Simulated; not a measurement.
# BFH4O2Si: single points with varied inputs

How do the results and run time of BFH4O2Si respond when the settings are drawn wide?

Computed with an electronic-structure code, Gaussian basis. Level: the settings change from run to run.

## 1. The relaxed structure

The structure was relaxed beforehand with PBE0-D4 in a triple-zeta def2 set.

9 atoms, charge 0, spin multiplicity 1.

Atoms are counted from 1 here; the program's logs count them from 0.

Bond lengths: B1–O2 1.351 Å, B1–H6 1.197 Å, B1–H7 1.203 Å, O2–Si3 1.631 Å, Si3–O4 1.620 Å, Si3–F5 1.587 Å, Si3–H8 1.473 Å, O4–H9 0.958 Å. Angles: O2–B1–H6 117.9°, O2–B1–H7 120.0°, H6–B1–H7 122.1°, B1–O2–Si3 133.2°, O2–Si3–O4 106.1°, O2–Si3–F5 107.9°, O2–Si3–H8 111.5°, O4–Si3–F5 110.3°, O4–Si3–H8 113.6°, F5–Si3–H8 107.4°, Si3–O4–H9 119.5°.

## 2. PBE0/ANO-RCC-VTZP

Options: multiplicity 3, a point charge of 0.50 e beside it.

in.yaml

```yaml
crystal:
  periodic: [false, false, false]
  atoms:
    - {symbol: B, position_ang: [0.050450, 1.049673, 1.564306]}
    - {symbol: O, position_ang: [0.492504, 0.647540, 0.353091]}
    - {symbol: Si, position_ang: [-0.142306, -0.309918, -0.804795]}
    - {symbol: O, position_ang: [0.867908, -1.567500, -0.950298]}
    - {symbol: F, position_ang: [-0.183723, 0.522012, -2.155104]}
    - {symbol: H, position_ang: [0.756156, 1.771440, 2.207469]}
    - {symbol: H, position_ang: [-1.022696, 0.683190, 1.964597]}
    - {symbol: H, position_ang: [-1.526385, -0.698333, -0.485243]}
    - {symbol: H, position_ang: [0.796491, -2.144504, -1.711222]}
basis:
  gaussian: {orbitals: ANO-RCC-VTZP, point_charges: [{charge: 0.50, position_ang: [3.766, 0.514, -0.237]}]}
magnetization: {spin_polarized: true, initial_magnetization: 2}
hamiltonian: {xc: {name: PBE0}}
```

Run with:

```console
dft run in.yaml --threads 2 --pin off --events-out ev --progress --plain --max-ram 4352MiB
```

The log of the run:

```text
Functional definition: PBE0
  name "PBE0"
  cite "Adamo & Barone, J. Chem. Phys. 110, 6158 (1999) doi:10.1063/1.478522"
  cite "Perdew, Burke & Ernzerhof, Phys. Rev. Lett. 77, 3865 (1996) doi:10.1103/PhysRevLett.77.3865"
  parent pbe
  parameter a = 0.25
  parameter kappa = 0.804
  parameter beta = 0.06672455060314922
  exchange = (1 - a)*pbe_x(kappa = kappa, mu = beta*pi^2/3) + a*exact_x
  correlation = pbe_c(beta = beta)
1508 factors; their error is unknown
mean field evaluation 1: about -15436.0974 eV, gradient 5.2e1 eV
mean field evaluation 2: about -15420.2913 eV, gradient 8.3e1 eV
mean field evaluation 4: about -15444.4631 eV, gradient 5.3e0 eV
mean field evaluation 8: about -15444.5511 eV, gradient 2.0e-1 eV
mean field evaluation 16: about -15444.6537 eV, gradient 7.6e-4 eV
mean field -15444.65373478 eV, -567.5805559910 hartree, gradient 5.7e-5 eV, S^2 2.005444; 0 other end points of the search recorded, 0 dependent functions left out
reference -15444.65378801 eV, -567.5805579470 hartree; 25, 23 occupied and 185, 187 virtual orbitals, 1508 factors
Total energy: -15444.65378801 eV, -567.5805579470 hartree
Relativity: scalar
```

Run time: 11 s. Hardware: 2 threads of Arm Neoverse V2, shared host; peak memory 0.79 GiB.

⟨S²⟩ 2.005.

## 3. revPBE/def2-mTZVPP

Options: multiplicity 3, D3(BJ) dispersion.

in.yaml: that of step 2 with these lines changed.

```diff
@@ -13,4 +13,5 @@
 basis:
-  gaussian: {orbitals: ANO-RCC-VTZP, point_charges: [{charge: 0.50, position_ang: [3.766, 0.514, -0.237]}]}
+  gaussian: {orbitals: def2-mTZVPP}
 magnetization: {spin_polarized: true, initial_magnetization: 2}
-hamiltonian: {xc: {name: PBE0}}
+hamiltonian: {xc: {name: revPBE}, dispersion: d3bj}
+output: {forces: true}
```

Same command.

The log of the run:

```text
Functional definition: revPBE
  name "revPBE"
  cite "Zhang & Yang, Phys. Rev. Lett. 80, 890 (1998) doi:10.1103/PhysRevLett.80.890"
  cite "Perdew, Burke & Ernzerhof, Phys. Rev. Lett. 77, 3865 (1996) doi:10.1103/PhysRevLett.77.3865"
  parameter kappa = 1.245
  parameter beta = 0.06672455060314922
  exchange = pbe_x(kappa = kappa, mu = beta*pi^2/3)
  correlation = pbe_c(beta = beta)
1104 factors; their error is unknown
mean field evaluation 1: about -15414.9278 eV, gradient 6.1e1 eV
mean field evaluation 2: about -15338.9197 eV, gradient 1.4e2 eV
mean field evaluation 4: about -15426.0515 eV, gradient 2.6e1 eV
mean field evaluation 8: about -15428.7625 eV, gradient 3.2e-1 eV
mean field evaluation 16: about -15428.7489 eV, gradient 3.2e-4 eV
mean field -15428.74889168 eV, -566.9960637875 hartree, gradient 2.6e-5 eV, S^2 2.002851; 2 other end points of the search recorded, 0 dependent functions left out
the calculation of the forces begins
reference -15428.74894983 eV, -566.9960659244 hartree; 25, 23 occupied and 113, 115 virtual orbitals, 1104 factors
Total energy: -15429.12558552 eV, -567.0099070307 hartree
Atom 0 at     0.050450     1.049673     1.564306 Å, force     0.437359     0.282306     0.092069 eV/Å
Atom 1 at     0.492504     0.647540     0.353091 Å, force     0.050478    -0.346170    -0.687211 eV/Å
Atom 2 at    -0.142306    -0.309918    -0.804795 Å, force    -0.312546    -0.416256    -0.330454 eV/Å
Atom 3 at     0.867908    -1.567500    -0.950298 Å, force     0.602230    -0.367745     0.407024 eV/Å
Atom 4 at    -0.183723     0.522012    -2.155104 Å, force    -0.070239     0.542096    -0.957657 eV/Å
Atom 5 at     0.756156     1.771440     2.207469 Å, force     0.133277     0.612668     1.040169 eV/Å
Atom 6 at    -1.022696     0.683190     1.964597 Å, force    -0.682347     0.042127     0.760079 eV/Å
Atom 7 at    -1.526385    -0.698333    -0.485243 Å, force    -0.125983     0.039360     0.168324 eV/Å
Atom 8 at     0.796491    -2.144504    -1.711222 Å, force    -0.032229    -0.388388    -0.492345 eV/Å
Dipole moment:    -0.162880    -0.416390    -0.268933 e Å
```

Run time: 3.8 s. Hardware: 2 threads of Arm Neoverse V2, shared host.

Largest force 1.215 eV/Å, dipole 2.51 D, ⟨S²⟩ 2.003.

## 4. RPA/aug-cc-pVTZ

Set apart from the defaults: density fitting with cc-pVTZ-jkfit, a grid of angular degree 11.

in.yaml: that of step 3 with these lines changed.

```diff
@@ -13,5 +13,4 @@
 basis:
-  gaussian: {orbitals: def2-mTZVPP}
-magnetization: {spin_polarized: true, initial_magnetization: 2}
-hamiltonian: {xc: {name: revPBE}, dispersion: d3bj}
-output: {forces: true}
+  gaussian: {orbitals: aug-cc-pVTZ, fitting: {mean_field: cc-pVTZ-jkfit}, final_grid: {core_spheres: 5, valence_spheres: 4, degree: 11}}
+hamiltonian: {xc: {name: HF}}
+correlation: {method: rpa}
```

The command is unchanged.

The log of the run:

```text
Functional definition: HF
  name "HF"
  cite "Fock, Z. Phys. 61, 126 (1930) doi:10.1007/BF01340294"
  parent pbe
  exchange = exact_x
  correlation = 0
557 factors; integrals over basis functions are off by at most 8.4e-1 eV
mean field evaluation 1: about -15381.8924 eV, gradient 5.3e1 eV
mean field evaluation 2: about -15385.1224 eV, gradient 3.4e1 eV
mean field evaluation 4: about -15386.8314 eV, gradient 8.8e-1 eV
mean field -15386.83259638 eV, -565.4556683473 hartree, gradient 1.8e-6 eV, S^2 0.000000; 0 other end points of the search recorded, 0 dependent functions left out
9 core orbitals not correlated: weight in the atoms' cores, before any rotation towards them, 1.000 or more for the frozen orbitals, at most 0.000 for the correlated occupied ones
reference -15386.83259638 eV, -565.4556683473 hartree; 15, 15 occupied and 302, 302 virtual orbitals, 557 factors
Total energy: -15417.74956206 eV, -566.5918458796 hartree
```

Run time: 2.9 s. Hardware: 2 threads of Arm Neoverse V2, shared host; peak memory 0.49 GiB.

## 5. r2SCAN/cc-pVTZ

Options: D3(BJ) dispersion, high accuracy.

in.yaml: that of step 4 with these lines changed.

```diff
@@ -13,4 +13,5 @@
 basis:
-  gaussian: {orbitals: aug-cc-pVTZ, fitting: {mean_field: cc-pVTZ-jkfit}, final_grid: {core_spheres: 5, valence_spheres: 4, degree: 11}}
-hamiltonian: {xc: {name: HF}}
-correlation: {method: rpa}
+  gaussian: {orbitals: cc-pVTZ}
+hamiltonian: {xc: {name: r2SCAN}, dispersion: d3bj}
+accuracy: high
+output: {forces: true}
```

Same command.

The log of the run:

```text
Warning: the engine holds no damping parameters fitted to this dispersion correction and functional, so the run takes those fitted to r2scan beside the three-body term, which d3bj leaves out (hamiltonian.dispersion, under Limitations)
Functional definition: r2SCAN
  name "r2SCAN"
  cite "Furness, Kaplan, Ning, Perdew & Sun, J. Phys. Chem. Lett. 11, 8208 (2020) doi:10.1021/acs.jpclett.0c02405"
  cite "Furness, Kaplan, Ning, Perdew & Sun, J. Phys. Chem. Lett. 11, 9248 (2020) doi:10.1021/acs.jpclett.0c03077"
  parent r2scan
  parameter k0 = 0.174
  parameter k1 = 0.065
  parameter a1 = 4.9479
  exchange = r2scan_x(k0 = k0, k1 = k1, a1 = a1)
  correlation = r2scan_c
3681 factors; integrals over basis functions are off by at most 7.8e-9 eV
mean field evaluation 1: about -15424.9086 eV, gradient 7.9e1 eV
mean field evaluation 2: about -15399.9843 eV, gradient 1.4e2 eV
mean field evaluation 4: about -15434.1140 eV, gradient 9.6e0 eV
mean field evaluation 8: about -15434.2411 eV, gradient 6.5e-1 eV
mean field evaluation 16: about -15434.2419 eV, gradient 2.3e-5 eV
mean field -15434.24191234 eV, -567.1979285737 hartree, gradient 3.0e-8 eV, S^2 0.000000; 0 other end points of the search recorded, 0 dependent functions left out
the calculation of the forces begins
reference -15434.24191332 eV, -567.1979286097 hartree; 24, 24 occupied and 186, 186 virtual orbitals, 3681 factors
Total energy: -15434.28356748 eV, -567.1994593718 hartree
Atom 0 at     0.050450     1.049673     1.564306 Å, force    -0.056901     0.051895     0.153973 eV/Å
Atom 1 at     0.492504     0.647540     0.353091 Å, force     0.182976     0.136355     0.099523 eV/Å
Atom 2 at    -0.142306    -0.309918    -0.804795 Å, force    -0.310403    -0.187480     0.060610 eV/Å
Atom 3 at     0.867908    -1.567500    -0.950298 Å, force     0.218070    -0.175778     0.038104 eV/Å
Atom 4 at    -0.183723     0.522012    -2.155104 Å, force     0.001408     0.208187    -0.302941 eV/Å
Atom 5 at     0.756156     1.771440     2.207469 Å, force    -0.016958    -0.018902    -0.019516 eV/Å
Atom 6 at    -1.022696     0.683190     1.964597 Å, force     0.028401     0.008608    -0.010024 eV/Å
Atom 7 at    -1.526385    -0.698333    -0.485243 Å, force    -0.031411     0.002841     0.018056 eV/Å
Atom 8 at     0.796491    -2.144504    -1.711222 Å, force    -0.015182    -0.025726    -0.037785 eV/Å
Dipole moment:    -0.141890    -0.343744    -0.149526 e Å
```

Wall time 22 s (2 threads of Arm Neoverse V2, shared host); peak memory 1.1 GiB.

Largest force 0.368 eV/Å, dipole 1.93 D.

## 6. PBE0-DH/def2-TZVPD

This run has charge +1, multiplicity 2, high accuracy.

in.yaml: that of step 5 with these lines changed.

```diff
@@ -13,5 +13,6 @@
 basis:
-  gaussian: {orbitals: cc-pVTZ}
-hamiltonian: {xc: {name: r2SCAN}, dispersion: d3bj}
+  gaussian: {orbitals: def2-TZVPD}
+total_charge: 1
+magnetization: {spin_polarized: true, initial_magnetization: 1}
+hamiltonian: {xc: {name: PBE0-DH}}
 accuracy: high
-output: {forces: true}
```

Same command.

The log of the run:

```text
Functional definition: PBE0-DH
  name "PBE0-DH"
  cite "Brémond & Adamo, J. Chem. Phys. 135, 024106 (2011) doi:10.1063/1.3604569"
  cite "Perdew, Burke & Ernzerhof, Phys. Rev. Lett. 77, 3865 (1996) doi:10.1103/PhysRevLett.77.3865"
  parameter a = 1/2
  parameter c = 1/8
  exchange = (1 - a)*pbe_x + a*exact_x
  correlation = (1 - c)*pbe_c + c*(mp2_os + mp2_ss)
3828 factors; integrals over basis functions are off by at most 3.7e-9 eV
mean field evaluation 1: about -15397.2015 eV, gradient 6.8e1 eV
mean field evaluation 2: about -15397.2509 eV, gradient 6.8e1 eV
mean field evaluation 4: about -15410.2495 eV, gradient 1.7e1 eV
mean field evaluation 8: about -15411.8316 eV, gradient 1.4e0 eV
mean field evaluation 16: about -15411.8943 eV, gradient 1.3e-2 eV
mean field evaluation 32: about -15411.8943 eV, gradient 3.7e-6 eV
mean field evaluation 64: about -15386.7100 eV, gradient 5.1e1 eV
mean field -15411.89434044 eV, -566.3766704540 hartree, gradient 6.3e-8 eV, S^2 0.763789; 4 other end points of the search recorded, 0 dependent functions left out
9 core orbitals not correlated: weight in the atoms' cores, before any rotation towards them, 1.000 or more for the frozen orbitals, at most 0.000 for the correlated occupied ones
reference -15411.89434354 eV, -566.3766705678 hartree; 15, 14 occupied and 212, 213 virtual orbitals, 3828 factors
second order -30.33620325 eV of doubles, -0.00000000 eV of singles
Total energy: -15415.68636894 eV, -566.5160249312 hartree
```

Wall time 53 s (2 threads of Arm Neoverse V2, shared host); peak memory 1.9 GiB.

⟨S²⟩ 0.764.

(Continued in part 2 of 2.)
